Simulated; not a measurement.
# BiTe: what changed settings do, part 2 of 2

Aim: change settings of a sound input for BiTe at random, sound and unsound, see how each run ends, and step back from each failure until it runs.

DFT PBE, scalar-relativistic, plane waves, PAW for the reference; the trials change it, as their inputs show. The steps go on from the part before.

These settings were drawn at random to show what each does; none of the numbers is a converged property of the crystal.

The input of step 2, to which the differences refer:

```yaml
crystal:
  lattice:
    - [2.4227077728, 1.3987509848, 3.3172919545]
    - [-2.4227077728, 1.3987509848, 3.3172919545]
    - [0.0, -2.7975019696, 3.3172919545]
  atoms:
    - { symbol: Bi, position: [0.5, 0.5, 0.5] }
    - { symbol: Te, position: [0.0, 0.0, 0.0] }
basis:
  ecutwfc: 420
kpoints:
  mp_grid: { grid: [6, 6, 6] }
hamiltonian:
  xc: pbe
scf:
  occupations: { method: gaussian, width: 0.1 }
output:
  forces: true
  stress: true
  eigenvalues: true
```

### Step 7. Trial 5

Edit input.yaml of step 2 so:

```diff
@@ -16,2 +16,4 @@
   occupations: { method: gaussian, width: 0.1 }
+  lower_state_search: "off"
+  n_extra_bands: 5
 output:
```

Started as:

```
$ dft run input.yaml --threads 1 --pin off --max-ram 1331MiB --backend cpu --events-out ev --progress --plain --runs-dir out
```

Log, shortened:

```text
[...]
SCF converged after 6 iterations
Free energy (F): -19376.663065 eV
[...]
E sigma→0 (E₀):  -19376.660115 eV
Entropy (-TS):   -0.005901 eV (-2.950 meV/atom)
Fermi energy:    9.825388 eV
[...]
--- Forces (eV/Å), atoms counted from 1 ---
  atom   1  Bi     0.00000000     0.00000000     0.00000000
  atom   2  Te     0.00000000     0.00000000     0.00000000
[...]
--- Stress (GPa, compression-positive) ---
        0.010357       0.000000      -0.000000
        0.000000       0.010357       0.000000
       -0.000000       0.000000      -0.232022
  P = ⅓ Tr σ = -0.0704 GPa (-0.704 kbar)
--- Band table (eV; the first three rows and the last of 32) ---
  k-point 0: bands = ["-27.3779", "-27.3779", "-27.3397", "-27.3397", "-27.3242", "-13.3793", "-13.3793", "-13.3651", "-13.3651", "-13.3500", "-3.6237", "1.5881", "6.9413", "6.9413", "8.2436", "11.7340", "12.3643", "12.3643", "13.9419", "13.9419", "16.0914"]
[...]
```

Wall time 5.3 s (1 thread of an x86-64 CPU, shared host); peak memory 0.37 GiB.

The run converges in 6 SCF iterations on 32 irreducible k-points: the reference's energy to 0.01 meV per atom, pressure -0.07 GPa, no gap on the mesh.

### Step 8. Trial 6

Edit input.yaml of step 2 so:

```diff
@@ -9,5 +9,5 @@
 basis:
-  ecutwfc: 420
+  ecutwfc: 360
 kpoints:
-  mp_grid: { grid: [6, 6, 6] }
+  mp_grid: { grid: [3, 3, 3] }
 hamiltonian:
@@ -16,2 +16,9 @@
   occupations: { method: gaussian, width: 0.1 }
+  mixing:
+    algorithm: msr1
+    preconditioner: kerker
+    globalisation: backtrack
+    q_tf: 1.2
+  initial_density: { chi_scale: 0, normalization: atom }
+  max_iter: 77
 output:
```

Started as:

```
$ dft run input.yaml --threads 1 --pin off --max-ram 1331MiB --backend cpu --events-out ev --progress --plain --runs-dir out
```

Log:

```text
Error: inconsistent input (scf.mixing.globalisation, scf.mixing.algorithm): a globalisation arm cannot compose with algorithm: msr1 — msr1 already controls and certifies its own steps through its trust region, and a second step-length controller rescaling those steps invalidates its predictive record; use one or the other (dropping the algorithm lets auto select broyden under the globalisation)
```

Run time: 0.04 s. Hardware: 1 thread, shared host; peak memory 0.04 GiB.

The program refuses the input.

### Step 9. Trial 6, with the mixing set back

Edit input.yaml of step 8 so:

```diff
@@ -16,8 +16,2 @@
   occupations: { method: gaussian, width: 0.1 }
-  mixing:
-    algorithm: msr1
-    preconditioner: kerker
-    globalisation: backtrack
-    q_tf: 1.2
-  initial_density: { chi_scale: 0, normalization: atom }
   max_iter: 77
```

Started as:

```
$ dft run input.yaml --threads 1 --pin off --max-ram 1331MiB --backend cpu --events-out ev --progress --plain --runs-dir out
```

Log, shortened:

```text
Warning: basis.ecutwfc = 360 eV is below the records' recommended 420 eV, and the density's cutoff is lower with it unless basis.ecutrho_ratio is high enough to keep the records' density cutoff: compare with a run at a higher cutoff
Warning: RAYON_NUM_THREADS=1 ignored (pool sized by the plan → 1); use --threads N
[...]
Pseudopotentials: kind: paw
Pseudopotential: Bi, paw, valence charge 15, recommended cutoff 420 eV (normal), Bi.paw
Pseudopotential: Te, paw, valence charge 16, recommended cutoff 420 eV (normal), Te.paw
Functional definition: PBE
[...]
Crystal: 2 atoms, lattice volume = 67.449 Å³
Basis set: ecut = 360 eV, 1049 PW (Γ), exchange–correlation on 54×54×54 points (8 copies of the dense FFT grid, shifted against one another)
Bands: 20, of which v1, the nominal top of the filled ones, is band 16 counted from 1 (15 counted from 0)
Symmetry: 12 space group operations
Space group: R-3m (ITA 166), of the structure as read, at distance tolerance 4.1e-5 Å
k-points: 6 of 27
[...]
SCF iter   1: F=—  HF=-19376.609898 eV  |F-HF|=—  |Δ(HF+E_count)|=         —  Δρ=1.74e-3  dr2=3.63e-3  ethr=1.77e-3  ⟨swp⟩=6.2  Hψ=585  notcnv=0
[...]
SCF iter   6: F=-19376.607150 eV  HF=-19376.607150 eV  |F-HF|=2.74e-8  |Δ(HF+E_count)|=   1.08e-7  Δρ=6.66e-6  dr2=2.98e-8  ethr=3.23e-10  ⟨swp⟩=8.0  Hψ=611  notcnv=0
[...]
SCF converged after 6 iterations
Free energy (F): -19376.607150 eV
[...]
E sigma→0 (E₀):  -19376.602157 eV
Entropy (-TS):   -0.009987 eV (-4.993 meV/atom)
Fermi energy:    9.993591 eV
[...]
--- Forces (eV/Å), atoms counted from 1 ---
  atom   1  Bi     0.00000000     0.00000000     0.00000000
  atom   2  Te     0.00000000     0.00000000    -0.00000000
[...]
--- Stress (GPa, compression-positive) ---
       -0.416277      -0.000000      -0.000000
        0.000000      -0.416277      -0.000000
       -0.000000       0.000000       0.700891
  P = ⅓ Tr σ = -0.0439 GPa (-0.439 kbar)
--- Band table (eV; the first three rows and the last of 6) ---
  k-point 0: bands = ["-27.3935", "-27.3935", "-27.3499", "-27.3499", "-27.3313", "-13.4139", "-13.4139", "-13.3765", "-13.3765", "-13.3527", "-3.6339", "1.5752", "6.9304", "6.9304", "8.2350", "11.7451", "12.3482", "12.3482", "13.9370", "13.9370"]
[...]
```

It took 2.2 s on 1 thread of an x86-64 CPU, shared host; peak memory 0.3 GiB.

The run converges in 6 SCF iterations on 6 irreducible k-points: energy 29.0 meV per atom above the reference, pressure -0.04 GPa, no gap on the mesh. It warns that the cutoff lies under the recommended one.

### Step 10. Trial 7

Edit input.yaml of step 2 so:

```diff
@@ -8,2 +8,3 @@
     - { symbol: Te, position: [0.0, 0.0, 0.0] }
+total_charge: -0.5
 basis:
@@ -13,3 +14,3 @@
 hamiltonian:
-  xc: pbe
+  xc: pbesol
 scf:
@@ -17,4 +18,4 @@
 output:
-  forces: true
-  stress: true
+  forces: false
+  stress: false
   eigenvalues: true
```

Started as:

```
$ dft run input.yaml --threads 1 --pin off --max-ram 1331MiB --backend cpu --events-out ev --progress --plain --runs-dir out
```

Log, shortened:

```text
[...]
SCF converged after 8 iterations
Free energy (F): -19138.752045 eV
[...]
E sigma→0 (E₀):  -19138.747635 eV
Entropy (-TS):   -0.008819 eV (-4.410 meV/atom)
Fermi energy:    9.986900 eV
[...]
--- Band table (eV; the first three rows and the last of 32) ---
  k-point 0: bands = ["-27.4681", "-27.4681", "-27.4400", "-27.4400", "-27.4291", "-13.2413", "-13.2413", "-13.2285", "-13.2285", "-13.2129", "-3.8350", "1.4438", "6.7233", "6.7233", "8.0069", "11.5464", "12.1536", "12.1536", "13.5632", "13.5632"]
[...]
```

It took 4.9 s on 1 thread of an x86-64 CPU, shared host; peak memory 0.36 GiB.

The run converges in 8 SCF iterations on 32 irreducible k-points: no gap on the mesh.

### Step 11. Trial 8

input.yaml

```yaml
crystal:
  lattice:
    - [2.697288463, 1.5572802202, 3.6932614893]
    - [-2.697288463, 1.5572802202, 3.6932614893]
    - [0.0, -3.1145604404, 3.6932614893]
  atoms:
    - { symbol: Bi, position: [0.5, 0.5, 0.5] }
    - { symbol: Te, position: [0.0, 0.0, 0.0] }
basis:
  ecutwfc: 420
kpoints:
  mp_grid: { grid: [1, 2, 6] }
hamiltonian:
  xc: lda
scf:
  occupations: { method: methfessel_paxton, width: 0.032 }
  max_iter: 40
output:
  forces: true
  stress: true
  eigenvalues: true
```

Started as:

```
$ dft run input.yaml --threads 1 --pin off --max-ram 1331MiB --backend cpu --events-out ev --progress --plain --runs-dir out
```

Log, shortened:

```text
Warning: crystal.symmetry: narrowed to the stabiliser of the k-point mesh — unitary ops 12 → 2; excluded 10 operations that carry a point of the 1×2×6 mesh (shift [0, 0, 0]) off the mesh (the run samples exactly the mesh kpoints.mp_grid names, as under crystal.symmetry.detect: false, and [...]
Warning: RAYON_NUM_THREADS=1 ignored (pool sized by the plan → 1); use --threads N
[...]
Pseudopotentials: kind: paw
Pseudopotential: Bi, paw, valence charge 15, recommended cutoff 420 eV (normal), Bi.paw
Pseudopotential: Te, paw, valence charge 16, recommended cutoff 420 eV (normal), Te.paw
Functional definition: SPW92
[...]
Crystal: 2 atoms, lattice volume = 93.080 Å³
Basis set: ecut = 420 eV, 1789 PW (Γ)
Bands: 20, of which v1, the nominal top of the filled ones, is band 16 counted from 1 (15 counted from 0)
Symmetry: 2 space group operations
k-points: 8 of 12
[...]
SCF iter   1: F=—  HF=-18910.464581 eV  |F-HF|=—  |Δ(HF+E_count)|=         —  Δρ=8.45e-3  dr2=1.13e-1  ethr=1.77e-3  ⟨swp⟩=7.1  Hψ=870  notcnv=0
[...]
Free energy (F): -18910.434907 eV
[...]
E sigma→0 (E₀):  -18910.434907 eV
Entropy (-TS):   0.000000 eV (0.000 meV/atom)
Fermi energy:    5.248026 eV
Step filling:    the computed levels leave a gap of 0.2445 eV = 7.6 smearing widths at the electron count; against every level under it full and every level over it empty, smearing changes F+E_penalty+E_count by +9.14e-7 meV and its σ→0 estimate by -5.95e-6 meV
[...]
--- Forces (eV/Å), atoms counted from 1 ---
  atom   1  Bi     0.00000000     0.00000000     0.00000000
  atom   2  Te     0.00000000     0.00000000     0.00000000
[...]
--- Stress (GPa, compression-positive) ---
       -3.745903       1.215467       4.139861
        1.215467      -9.884952       3.078807
        4.139861       3.078806      -1.180476
  P = ⅓ Tr σ = -4.9371 GPa (-49.371 kbar)
--- Band table (eV; the first three rows and the last of 8) ---
  k-point 0: bands = ["-30.9404", "-30.9377", "-30.8861", "-30.8658", "-30.8571", "-17.8030", "-17.7887", "-17.7362", "-17.6847", "-17.6761", "-6.3810", "-3.7378", "3.3792", "3.4338", "4.3315", "6.5124", "7.0419", "7.0650", "9.9932", "10.0158"]
[...]
```

Wall time 2.7 s (1 thread of an x86-64 CPU, shared host); peak memory 0.33 GiB.

It warns that the mesh lowers the symmetry.

### Step 12. The trials side by side

This closing draws on all 2 parts.

```
trial                                                                    keys drawn  first outcome    set back  last run, energy against the reference (per atom)  its CPU time
    1                                                                the functional      converged        none                                                n/a         4.7 s
    2                                                            the density cutoff      converged        none                                          -0.03 meV         6.8 s
    3                                                                 the structure      converged        none                                            111 meV         5.3 s
    4      the structure, the k-points, the mixing, the occupations, the functional      converged        none                                                n/a         4.3 s
    5                                   the band count, the search for lower states      converged        none                                           0.00 meV         4.7 s
    6                             the wavefunction cutoff, the k-points, the mixing        refused  the mixing                                           29.0 meV         1.6 s
    7                                 the charge, the outputs asked, the functional      converged        none                                                n/a         4.7 s
    8  the structure, the SCF limits, the k-points, the occupations, the functional      converged        none                                                n/a         2.4 s
```

Of the 8 drawn inputs in this table 7 converged at once. Energies (at zero smearing) are compared only where functional, U, dispersion, potentials, charge, fields and number of atoms are the reference's. Settings here are deliberately varied, not converged.
